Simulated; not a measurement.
# GaCCl (singlet): PBE, r2SCAN, PBE0, B3LYP, wB97M-V, B2PLYP, RPA-PBE over vertical spin and charge gaps, cc-pVTZ

How well do these functionals follow the top wave-function level for GaCCl (singlet) over vertical spin and charge gaps?

Program: an electronic-structure code, Gaussian basis. Level of theory: cc-pVTZ, all electrons in the functionals, frozen cores in the correlation of double hybrids and RPA. These are calculated values, not measurements.

Plan: PBE, r2SCAN, PBE0, B3LYP, wB97M-V, B2PLYP, RPA-PBE, at charge 0, singlet; charge 1, doublet.

5 further runs of the same task are left out: 2 for a known fault of the program, 3 set aside as unsound or not needed.

## Step 1: The geometry

The geometry is a PBE0/def2-TZVP stationary point (not a proven minimum). No spin-orbit coupling is included. The filled d shell of Ga may be among the frozen orbitals whatever the setting's name suggests; the logs give the count.

3 atoms, charge 0, spin multiplicity 1.

Atoms are counted from 1 here; the program's logs count them from 0.

Bond lengths: C1–Ga2 1.918 Å, Ga2–Cl3 2.123 Å. Angles: C1–Ga2–Cl3 180.0°.

No dispersion term is added; wB97M-V holds VV10 nonlocal correlation. B3LYP takes the VWN-RPA correlation.

The geometry shown and the zero of energy belong to the point charge 0, singlet. The yardstick, UCCSD(T), and other wave-function levels (R restricted, U unrestricted, valence and pair active spaces) come from earlier runs.

## Step 2: PBE, charge 0, singlet

in.yaml reads:

```yaml
crystal:
  periodic: [false, false, false]
  atoms:
    - {symbol: C, position_ang: [0.000000, 0.000000, -1.986233]}
    - {symbol: Ga, position_ang: [0.000000, 0.000000, -0.068233]}
    - {symbol: Cl, position_ang: [0.000000, 0.000000, 2.054467]}
basis:
  gaussian: {orbitals: cc-pVTZ}
magnetization: {spin_polarized: true, initial_magnetization: 0}
hamiltonian: {xc: {name: PBE}}
output: {orbitals: {seedname: orbitals}}
```

Run with:

```console
$ dft run in.yaml --threads 1 --pin off --events-out ev --progress --plain --max-ram 4096MiB --backend cpu
```

The program printed:

```text
Functional definition: PBE
  name "PBE"
  cite "Perdew, Burke & Ernzerhof, Phys. Rev. Lett. 77, 3865 (1996) doi:10.1103/PhysRevLett.77.3865"
  parent pbe
  parameter kappa = 0.804
  parameter beta = 0.06672455060314922
  exchange = pbe_x(kappa = kappa, mu = beta*pi^2/3)
  correlation = pbe_c(beta = beta)
800 factors; their error is unknown
mean field evaluation 1: about -65912.8257 eV, gradient 3.7e1 eV
mean field evaluation 2: about -65864.8927 eV, gradient 7.3e1 eV
mean field evaluation 4: about -65918.4859 eV, gradient 1.6e1 eV
mean field evaluation 8: about -65920.0311 eV, gradient 2.4e0 eV
mean field evaluation 16: about -65920.0468 eV, gradient 4.9e-2 eV
mean field evaluation 32: about -65920.8016 eV, gradient 3.6e0 eV
mean field evaluation 64: about -65918.8727 eV, gradient 4.1e-1 eV
mean field evaluation 96: about -65920.0468 eV, gradient 5.6e-2 eV
mean field -65921.05341841 eV, -2422.5540302316 hartree, gradient 2.4e-5 eV, S^2 1.004566; 9 other end points of the search recorded, 0 dependent functions left out
reference -65921.05345315 eV, -2422.5540315085 hartree; 27, 27 occupied and 80, 80 virtual orbitals, 800 factors
Total energy: -65921.05345315 eV, -2422.5540315085 hartree
```

Wall time 17 s (1 thread of AMD EPYC 7R13, shared host); peak memory 0.25 GiB.

From the report: ⟨S²⟩ of the determinant 1.005 (pure singlet: 0.00). The determinant is far from a pure spin state, so its energy mixes those of several spin states (harmless only where they are near-degenerate, as at dissociation).

## Step 3: PBE, charge 1, doublet

Changes to in.yaml since step 2:

```diff
@@ -8,3 +8,4 @@
   gaussian: {orbitals: cc-pVTZ}
-magnetization: {spin_polarized: true, initial_magnetization: 0}
+total_charge: 1
+magnetization: {spin_polarized: true, initial_magnetization: 1}
 hamiltonian: {xc: {name: PBE}}
```

Run with:

```console
$ dft run in.yaml --threads 2 --pin off --events-out ev --progress --plain --max-ram 24576MiB --backend cuda --devices 0, --max-vram 18GiB
```

The program printed, shortened:

```text
Functional definition: PBE
  name "PBE"
  cite "Perdew, Burke & Ernzerhof, Phys. Rev. Lett. 77, 3865 (1996) doi:10.1103/PhysRevLett.77.3865"
  parent pbe
[...]
800 factors; their error is unknown
[...]
mean field -65912.00643258 eV, -2422.2215596348 hartree, gradient 1.3e-5 eV, S^2 1.148412; 13 other end points of the search recorded, 0 dependent functions left out
reference -65912.00646825 eV, -2422.2215609457 hartree; 27, 26 occupied and 80, 81 virtual orbitals, 800 factors
Total energy: -65912.00646825 eV, -2422.2215609457 hartree
```

Run time: 26 s. Hardware: 1 × H100 (card shared with other runs) with 2 threads of AMD EPYC 7R13, shared host; peak host memory 0.78 GiB.

From the report: ⟨S²⟩ of the determinant 1.148 (pure doublet: 0.75).

From charge 0, singlet: +872.9 kJ/mol.

## Step 4: r2SCAN, charge 0, singlet

Changes to in.yaml since step 3:

```diff
@@ -8,5 +8,3 @@
   gaussian: {orbitals: cc-pVTZ}
-total_charge: 1
-magnetization: {spin_polarized: true, initial_magnetization: 1}
-hamiltonian: {xc: {name: PBE}}
-output: {orbitals: {seedname: orbitals}}
+magnetization: {spin_polarized: true, initial_magnetization: 0}
+hamiltonian: {xc: {name: r2SCAN}}
```

Run with:

```console
$ dft run in.yaml --threads 1 --pin off --events-out ev --progress --plain --max-ram 4096MiB --backend cpu
```

The program printed, shortened:

```text
Functional definition: r2SCAN
  name "r2SCAN"
  cite "Furness, Kaplan, Ning, Perdew & Sun, J. Phys. Chem. Lett. 11, 8208 (2020) doi:10.1021/acs.jpclett.0c02405"
  cite "Furness, Kaplan, Ning, Perdew & Sun, J. Phys. Chem. Lett. 11, 9248 (2020) doi:10.1021/acs.jpclett.0c03077"
  parent r2scan
[...]
800 factors; their error is unknown
[...]
mean field -65933.74915364 eV, -2423.0205898961 hartree, gradient 2.1e-5 eV, S^2 1.009662; 5 other end points of the search recorded, 0 dependent functions left out
reference -65933.74916677 eV, -2423.0205903786 hartree; 27, 27 occupied and 80, 80 virtual orbitals, 800 factors
Total energy: -65933.74916677 eV, -2423.0205903786 hartree
```

It took 23 s on 1 thread of AMD EPYC 7R13, shared host; peak memory 0.26 GiB.

From the report: ⟨S²⟩ of the determinant 1.010 (pure singlet: 0.00). The determinant is far from a pure spin state, so its energy mixes those of several spin states (harmless only where they are near-degenerate, as at dissociation).

## Step 5: r2SCAN, charge 1, doublet

Changes to in.yaml since step 4:

```diff
@@ -8,3 +8,4 @@
   gaussian: {orbitals: cc-pVTZ}
-magnetization: {spin_polarized: true, initial_magnetization: 0}
+total_charge: 1
+magnetization: {spin_polarized: true, initial_magnetization: 1}
 hamiltonian: {xc: {name: r2SCAN}}
```

Run with:

```console
$ dft run in.yaml --threads 2 --pin off --events-out ev --progress --plain --max-ram 24576MiB --backend cuda --devices 0, --max-vram 18GiB
```

The program printed, shortened:

```text
Functional definition: r2SCAN
  name "r2SCAN"
  cite "Furness, Kaplan, Ning, Perdew & Sun, J. Phys. Chem. Lett. 11, 8208 (2020) doi:10.1021/acs.jpclett.0c02405"
  cite "Furness, Kaplan, Ning, Perdew & Sun, J. Phys. Chem. Lett. 11, 9248 (2020) doi:10.1021/acs.jpclett.0c03077"
  parent r2scan
[...]
800 factors; their error is unknown
[...]
mean field -65924.69822135 eV, -2422.6879742691 hartree, gradient 2.1e-5 eV, S^2 1.352721; 10 other end points of the search recorded, 0 dependent functions left out
reference -65924.69823439 eV, -2422.6879747486 hartree; 27, 26 occupied and 80, 81 virtual orbitals, 800 factors
Total energy: -65924.69823439 eV, -2422.6879747486 hartree
```

Wall time 26 s (1 × H100 (card shared with other runs) with 2 threads of AMD EPYC 7R13, shared host); peak host memory 0.81 GiB.

From the report: ⟨S²⟩ of the determinant 1.353 (pure doublet: 0.75). The determinant is far from a pure spin state, so its energy mixes those of several spin states (harmless only where they are near-degenerate, as at dissociation).

From charge 0, singlet: +873.3 kJ/mol.

## Step 6: PBE0, charge 0, singlet

Changes to in.yaml since step 5:

```diff
@@ -8,4 +8,4 @@
   gaussian: {orbitals: cc-pVTZ}
-total_charge: 1
-magnetization: {spin_polarized: true, initial_magnetization: 1}
-hamiltonian: {xc: {name: r2SCAN}}
+magnetization: {spin_polarized: true, initial_magnetization: 0}
+hamiltonian: {xc: {name: PBE0}}
+output: {orbitals: {seedname: orbitals}}
```

Run with:

```console
$ dft run in.yaml --threads 1 --pin off --events-out ev --progress --plain --max-ram 4096MiB --backend cpu
```

The program printed, shortened:

```text
Functional definition: PBE0
  name "PBE0"
  cite "Adamo & Barone, J. Chem. Phys. 110, 6158 (1999) doi:10.1063/1.478522"
  cite "Perdew, Burke & Ernzerhof, Phys. Rev. Lett. 77, 3865 (1996) doi:10.1103/PhysRevLett.77.3865"
  parent pbe
[...]
872 factors; their error is unknown
[...]
mean field -65923.02323446 eV, -2422.6264196363 hartree, gradient 2.2e-5 eV, S^2 1.006023; 6 other end points of the search recorded, 0 dependent functions left out
reference -65923.02326111 eV, -2422.6264206157 hartree; 27, 27 occupied and 80, 80 virtual orbitals, 872 factors
Total energy: -65923.02326111 eV, -2422.6264206157 hartree
```

It took 21 s on 1 thread of AMD EPYC 7R13, shared host; peak memory 0.38 GiB.

From the report: ⟨S²⟩ of the determinant 1.006 (pure singlet: 0.00). The determinant is far from a pure spin state, so its energy mixes those of several spin states (harmless only where they are near-degenerate, as at dissociation).

## Step 7: PBE0, charge 1, doublet

Changes to in.yaml since step 6:

```diff
@@ -8,3 +8,4 @@
   gaussian: {orbitals: cc-pVTZ}
-magnetization: {spin_polarized: true, initial_magnetization: 0}
+total_charge: 1
+magnetization: {spin_polarized: true, initial_magnetization: 1}
 hamiltonian: {xc: {name: PBE0}}
```

Run with:

```console
$ dft run in.yaml --threads 2 --pin off --events-out ev --progress --plain --max-ram 24576MiB --backend cuda --devices 0, --max-vram 18GiB
```

The program printed:

```text
Functional definition: PBE0
  name "PBE0"
  cite "Adamo & Barone, J. Chem. Phys. 110, 6158 (1999) doi:10.1063/1.478522"
  cite "Perdew, Burke & Ernzerhof, Phys. Rev. Lett. 77, 3865 (1996) doi:10.1103/PhysRevLett.77.3865"
  parent pbe
  parameter a = 0.25
  parameter kappa = 0.804
  parameter beta = 0.06672455060314922
  exchange = (1 - a)*pbe_x(kappa = kappa, mu = beta*pi^2/3) + a*exact_x
  correlation = pbe_c(beta = beta)
872 factors; their error is unknown
mean field evaluation 1: about -65909.9138 eV, gradient 2.7e1 eV
mean field evaluation 2: about -65889.2895 eV, gradient 6.5e1 eV
mean field evaluation 4: about -65913.4991 eV, gradient 5.7e0 eV
mean field evaluation 8: about -65913.9622 eV, gradient 1.9e-1 eV
mean field evaluation 16: about -65913.9622 eV, gradient 2.7e-5 eV
mean field evaluation 32: about -65913.5430 eV, gradient 3.1e0 eV
mean field -65914.09459784 eV, -2422.2982982927 hartree, gradient 2.0e-5 eV, S^2 1.237256; 5 other end points of the search recorded, 0 dependent functions left out
reference -65914.09462447 eV, -2422.2982992714 hartree; 27, 26 occupied and 80, 81 virtual orbitals, 872 factors
Total energy: -65914.09462447 eV, -2422.2982992714 hartree
```

It took 19 s on 1 × H100 (card shared with other runs) with 2 threads of AMD EPYC 7R13, shared host; peak host memory 0.79 GiB.

From the report: ⟨S²⟩ of the determinant 1.237 (pure doublet: 0.75).

From charge 0, singlet: +861.5 kJ/mol.

## Step 8: B3LYP, charge 0, singlet

Changes to in.yaml since step 7:

```diff
@@ -8,5 +8,3 @@
   gaussian: {orbitals: cc-pVTZ}
-total_charge: 1
-magnetization: {spin_polarized: true, initial_magnetization: 1}
-hamiltonian: {xc: {name: PBE0}}
-output: {orbitals: {seedname: orbitals}}
+magnetization: {spin_polarized: true, initial_magnetization: 0}
+hamiltonian: {xc: {name: B3LYP}}
```

Run with:

```console
$ dft run in.yaml --threads 1 --pin off --events-out ev --progress --plain --max-ram 4096MiB --backend cpu
```

The program printed, shortened:

```text
Functional definition: B3LYP
  name "B3LYP"
  cite "Stephens, Devlin, Chabalowski & Frisch, J. Phys. Chem. 98, 11623 (1994) doi:10.1021/j100096a001"
  cite "Becke, Phys. Rev. A 38, 3098 (1988) doi:10.1103/PhysRevA.38.3098"
  cite "Lee, Yang & Parr, Phys. Rev. B 37, 785 (1988) doi:10.1103/PhysRevB.37.785"
  cite "Vosko, Wilk & Nusair, Can. J. Phys. 58, 1200 (1980) doi:10.1139/p80-159"
[...]
844 factors; their error is unknown
[...]
mean field -65937.14068760 eV, -2423.1452264703 hartree, gradient 2.0e-5 eV, S^2 1.004372; 5 other end points of the search recorded, 0 dependent functions left out
reference -65937.14090093 eV, -2423.1452343097 hartree; 27, 27 occupied and 80, 80 virtual orbitals, 844 factors
Total energy: -65937.14090093 eV, -2423.1452343097 hartree
```

Wall time 21 s (1 thread of AMD EPYC 7R13, shared host); peak memory 0.37 GiB.

From the report: ⟨S²⟩ of the determinant 1.004 (pure singlet: 0.00). The determinant is far from a pure spin state, so its energy mixes those of several spin states (harmless only where they are near-degenerate, as at dissociation).

## Step 9: B3LYP, charge 1, doublet

Changes to in.yaml since step 8:

```diff
@@ -8,3 +8,4 @@
   gaussian: {orbitals: cc-pVTZ}
-magnetization: {spin_polarized: true, initial_magnetization: 0}
+total_charge: 1
+magnetization: {spin_polarized: true, initial_magnetization: 1}
 hamiltonian: {xc: {name: B3LYP}}
```

Run with:

```console
$ dft run in.yaml --threads 2 --pin off --events-out ev --progress --plain --max-ram 24576MiB --backend cuda --devices 0, --max-vram 18GiB
```

The program printed, shortened:

```text
Functional definition: B3LYP
  name "B3LYP"
  cite "Stephens, Devlin, Chabalowski & Frisch, J. Phys. Chem. 98, 11623 (1994) doi:10.1021/j100096a001"
  cite "Becke, Phys. Rev. A 38, 3098 (1988) doi:10.1103/PhysRevA.38.3098"
  cite "Lee, Yang & Parr, Phys. Rev. B 37, 785 (1988) doi:10.1103/PhysRevB.37.785"
  cite "Vosko, Wilk & Nusair, Can. J. Phys. 58, 1200 (1980) doi:10.1139/p80-159"
[...]
844 factors; their error is unknown
[...]
mean field -65928.14098929 eV, -2422.8144936573 hartree, gradient 3.3e-5 eV, S^2 1.103217; 5 other end points of the search recorded, 0 dependent functions left out
reference -65928.14120643 eV, -2422.8145016373 hartree; 27, 26 occupied and 80, 81 virtual orbitals, 844 factors
Total energy: -65928.14120643 eV, -2422.8145016373 hartree
```

It took 13 s on 1 × H100 (card shared with other runs) with 2 threads of AMD EPYC 7R13, shared host; peak host memory 0.79 GiB.

From the report: ⟨S²⟩ of the determinant 1.103 (pure doublet: 0.75).

From charge 0, singlet: +868.3 kJ/mol.

## Step 10: wB97M-V, charge 0, singlet

Changes to in.yaml since step 9:

```diff
@@ -8,4 +8,4 @@
   gaussian: {orbitals: cc-pVTZ}
-total_charge: 1
-magnetization: {spin_polarized: true, initial_magnetization: 1}
-hamiltonian: {xc: {name: B3LYP}}
+magnetization: {spin_polarized: true, initial_magnetization: 0}
+hamiltonian: {xc: {name: wB97M-V}}
+output: {orbitals: {seedname: orbitals}}
```

Run with:

```console
$ dft run in.yaml --threads 1 --pin off --events-out ev --progress --plain --max-ram 4096MiB --backend cpu
```

The program printed, shortened:

```text
Functional definition: wB97M-V
  name "wB97M-V"
  cite "Mardirossian & Head-Gordon, J. Chem. Phys. 144, 214110 (2016) doi:10.1063/1.4952647"
  cite "Becke, J. Chem. Phys. 107, 8554 (1997) doi:10.1063/1.475007"
  cite "Vydrov & Van Voorhis, J. Chem. Phys. 133, 244103 (2010) doi:10.1063/1.3521275"
  # Of w^i u^j: cxij and so on, Table III.
[...]
  gx(w, u) = 1 - cx + cx01*u + cx10*w
  gss(w, u) = css00 + css04*u^4 + css10*w + css20*w^2 + css43*w^4*u^3
  gos(w, u) = cos00 + cos10*w + (cos20 + cos21*u)*w^2 + (cos60 + cos61*u)*w^6
[...]
      + integral(e_c_pw_mod_opposite_spin*gos(b97_w_opposite, b97_u_opposite)) + vv10(b, c)
820 factors; their error is unknown
157 factors; integrals over basis functions are off by at most 2.5e-5 eV
[...]
mean field -65931.32763941 eV, -2422.9316008893 hartree, gradient 1.2e-5 eV, S^2 1.002000; 5 other end points of the search recorded, 0 dependent functions left out
reference -65931.32767782 eV, -2422.9316023011 hartree; 27, 27 occupied and 80, 80 virtual orbitals, 820 factors
Total energy: -65931.32767782 eV, -2422.9316023011 hartree
```

Run time: 59 s. Hardware: 1 thread of AMD EPYC 7R13, shared host; peak memory 0.51 GiB.

From the report: ⟨S²⟩ of the determinant 1.002 (pure singlet: 0.00). The determinant is far from a pure spin state, so its energy mixes those of several spin states (harmless only where they are near-degenerate, as at dissociation).

## Step 11: wB97M-V, charge 1, doublet

Changes to in.yaml since step 10:

```diff
@@ -8,3 +8,4 @@
   gaussian: {orbitals: cc-pVTZ}
-magnetization: {spin_polarized: true, initial_magnetization: 0}
+total_charge: 1
+magnetization: {spin_polarized: true, initial_magnetization: 1}
 hamiltonian: {xc: {name: wB97M-V}}
```

Run with:

```console
$ dft run in.yaml --threads 2 --pin off --events-out ev --progress --plain --max-ram 24576MiB --backend cuda --devices 0, --max-vram 18GiB
```

The program printed, shortened:

```text
Functional definition: wB97M-V
  name "wB97M-V"
  cite "Mardirossian & Head-Gordon, J. Chem. Phys. 144, 214110 (2016) doi:10.1063/1.4952647"
  cite "Becke, J. Chem. Phys. 107, 8554 (1997) doi:10.1063/1.475007"
  cite "Vydrov & Van Voorhis, J. Chem. Phys. 133, 244103 (2010) doi:10.1063/1.3521275"
  # Of w^i u^j: cxij and so on, Table III.
[...]
  gx(w, u) = 1 - cx + cx01*u + cx10*w
  gss(w, u) = css00 + css04*u^4 + css10*w + css20*w^2 + css43*w^4*u^3
  gos(w, u) = cos00 + cos10*w + (cos20 + cos21*u)*w^2 + (cos60 + cos61*u)*w^6
[...]
      + integral(e_c_pw_mod_opposite_spin*gos(b97_w_opposite, b97_u_opposite)) + vv10(b, c)
820 factors; their error is unknown
157 factors; integrals over basis functions are off by at most 2.5e-5 eV
[...]
mean field -65922.64487171 eV, -2422.6125150617 hartree, gradient 2.6e-6 eV, S^2 0.754935; 1 other end points of the search recorded, 0 dependent functions left out
reference -65922.64491253 eV, -2422.6125165619 hartree; 27, 26 occupied and 80, 81 virtual orbitals, 820 factors
Total energy: -65922.64491253 eV, -2422.6125165619 hartree
```

Run time: 14 s. Hardware: 1 × H100 (card shared with other runs) with 2 threads of AMD EPYC 7R13, shared host; peak host memory 0.87 GiB.

From the report: ⟨S²⟩ of the determinant 0.755 (pure doublet: 0.75).

From charge 0, singlet: +837.8 kJ/mol.

## Step 12: B2PLYP, charge 0, singlet

in.yaml reads:

```yaml
crystal:
  periodic: [false, false, false]
  atoms:
    - {symbol: C, position_ang: [0.000000, 0.000000, -1.986233]}
    - {symbol: Ga, position_ang: [0.000000, 0.000000, -0.068233]}
    - {symbol: Cl, position_ang: [0.000000, 0.000000, 2.054467]}
basis:
  gaussian: {orbitals: cc-pVTZ}
magnetization: {spin_polarized: true, initial_magnetization: 0}
hamiltonian: {xc: {name: B2PLYP}}
correlation: {electrons: outside_noble_gas}
```

Run with:

```console
$ dft run in.yaml --threads 1 --pin off --events-out ev --progress --plain --max-ram 4096MiB --backend cpu
```

The program printed, shortened:

```text
Functional definition: B2PLYP
  name "B2PLYP"
  cite "Grimme, J. Chem. Phys. 124, 034108 (2006) doi:10.1063/1.2148954"
  cite "Becke, Phys. Rev. A 38, 3098 (1988) doi:10.1103/PhysRevA.38.3098"
  cite "Lee, Yang & Parr, Phys. Rev. B 37, 785 (1988) doi:10.1103/PhysRevB.37.785"
[...]
670 factors; integrals over basis functions are off by at most 1.3e-3 eV
[...]
mean field -65916.38411832 eV, -2422.3824366182 hartree, gradient 1.4e-6 eV, S^2 1.007431; 7 other end points of the search recorded, 0 dependent functions left out
20 core orbitals not correlated: weight in the atoms' cores, before any rotation towards them, 0.924 or more for the frozen orbitals, at most 0.068 for the correlated occupied ones
reference -65916.38425404 eV, -2422.3824416058 hartree; 7, 7 occupied and 80, 80 virtual orbitals, 670 factors
second order -12.03820964 eV of doubles, -0.00000000 eV of singles
Total energy: -65919.63457064 eV, -2422.5018885378 hartree
```

Run time: 19 s. Hardware: 1 thread of AMD EPYC 7R13, shared host; peak memory 0.28 GiB.

From the report: ⟨S²⟩ of the determinant 1.007 (pure singlet: 0.00). The determinant is far from a pure spin state, so its energy mixes those of several spin states (harmless only where they are near-degenerate, as at dissociation).

## Step 13: B2PLYP, charge 1, doublet

Changes to in.yaml since step 12:

```diff
@@ -8,3 +8,4 @@
   gaussian: {orbitals: cc-pVTZ}
-magnetization: {spin_polarized: true, initial_magnetization: 0}
+total_charge: 1
+magnetization: {spin_polarized: true, initial_magnetization: 1}
 hamiltonian: {xc: {name: B2PLYP}}
```

Run with:

```console
$ dft run in.yaml --threads 2 --pin off --events-out ev --progress --plain --max-ram 24576MiB --backend cuda --devices 0, --max-vram 18GiB
```

The program printed, shortened:

```text
Functional definition: B2PLYP
  name "B2PLYP"
  cite "Grimme, J. Chem. Phys. 124, 034108 (2006) doi:10.1063/1.2148954"
  cite "Becke, Phys. Rev. A 38, 3098 (1988) doi:10.1103/PhysRevA.38.3098"
  cite "Lee, Yang & Parr, Phys. Rev. B 37, 785 (1988) doi:10.1103/PhysRevB.37.785"
[...]
670 factors; integrals over basis functions are off by at most 1.3e-3 eV
[...]
mean field -65907.96139212 eV, -2422.0729071398 hartree, gradient 5.2e-6 eV, S^2 1.264929; 5 other end points of the search recorded, 0 dependent functions left out
20 core orbitals not correlated: weight in the atoms' cores, before any rotation towards them, 0.965 or more for the frozen orbitals, at most 0.026 for the correlated occupied ones
reference -65907.96153099 eV, -2422.0729122430 hartree; 7, 6 occupied and 80, 81 virtual orbitals, 670 factors
second order -10.43895033 eV of doubles, -0.00000000 eV of singles
Total energy: -65910.78004758 eV, -2422.1764908171 hartree
```

Run time: 14 s. Hardware: 1 × H100 (card shared with other runs) with 2 threads of AMD EPYC 7R13, shared host; peak host memory 0.78 GiB.

From the report: ⟨S²⟩ of the determinant 1.265 (pure doublet: 0.75). The determinant is far from a pure spin state, so its energy mixes those of several spin states (harmless only where they are near-degenerate, as at dissociation).

From charge 0, singlet: +854.3 kJ/mol.

[end of part 1 of 2]
